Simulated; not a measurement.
Ta2O5:

```xyz
7
Lattice="3.6770 0.0000 0.0000 0.0000 3.8970 0.0000 0.0000 0.0000 6.2170" Properties=species:S:1:pos:R:3 pbc="T T T"
Ta    0.0000    0.0000    0.0000
Ta    1.8385    0.0000    3.1085
O     0.0000    1.9485    0.0000
O     1.8385    0.0000    0.0000
O     1.8385    1.9485    3.1085
O     0.0000    0.0000    4.2338
O     0.0000    0.0000    1.9832
```

Base run:

| Item | Value |
| --- | --- |
| Program | unnamed code |
| Functional | LDA |
| Potentials or basis | built-in PAW |
| Cutoff | 420 eV (not typed: the program's choice for these potentials) |
| k mesh | 7 × 7 × 5 |
| Occupations | fermi-dirac, width 0.05 eV |
| Spin | spin-orbit coupling, no magnetisation |

Its results: band gap on the k mesh 0.20 eV, indirect (least direct gap 0.45 eV); pressure -2.8 GPa; largest force 0.765 eV/Å.

**Question.** The run is repeated on the same cell with these changes: functional from LDA to PBE; cutoff from 420 eV (not typed: the program's choice for these potentials) to 800 eV; spin from spin-orbit coupling, no magnetisation to no spin polarisation; potential files from those of the base run to others of the same set. What comes out?

**Answer.** Band gap on the k mesh 0.36 eV, indirect (least direct gap 0.54 eV); pressure 8.6 GPa; largest force 0.848 eV/Å.

Several settings changed at once, so the effect can't be laid on one alone.

Caveats: the k mesh misses the band edges, so the gap on the mesh is wider than the one along the path (some runs); the PAW data sets come from PBE, with cores solved anew for the run's functional, which leaves a small shift of forces and pressure (some runs); odd divisions of the mesh miss points on the zone boundary, where band edges often lie, so the gap on the mesh can be too wide (some runs); spin-orbit coupling is left out, which moves the levels of the heavy elements (some runs).

Wall time of the runs with 7 atoms in the input: PBE single point, 5.3 s; LDA band structure with spin-orbit coupling, 1.8 min. They ran on 4 threads of Arm Neoverse V1. Launch command: `dft run input.yaml --threads 4 --pin off --max-ram 11264MiB --backend cpu --events-out ev --progress --plain --runs-dir out`. This isn't a like-for-like benchmark. The hosts were shared with other jobs. The program was a development build.
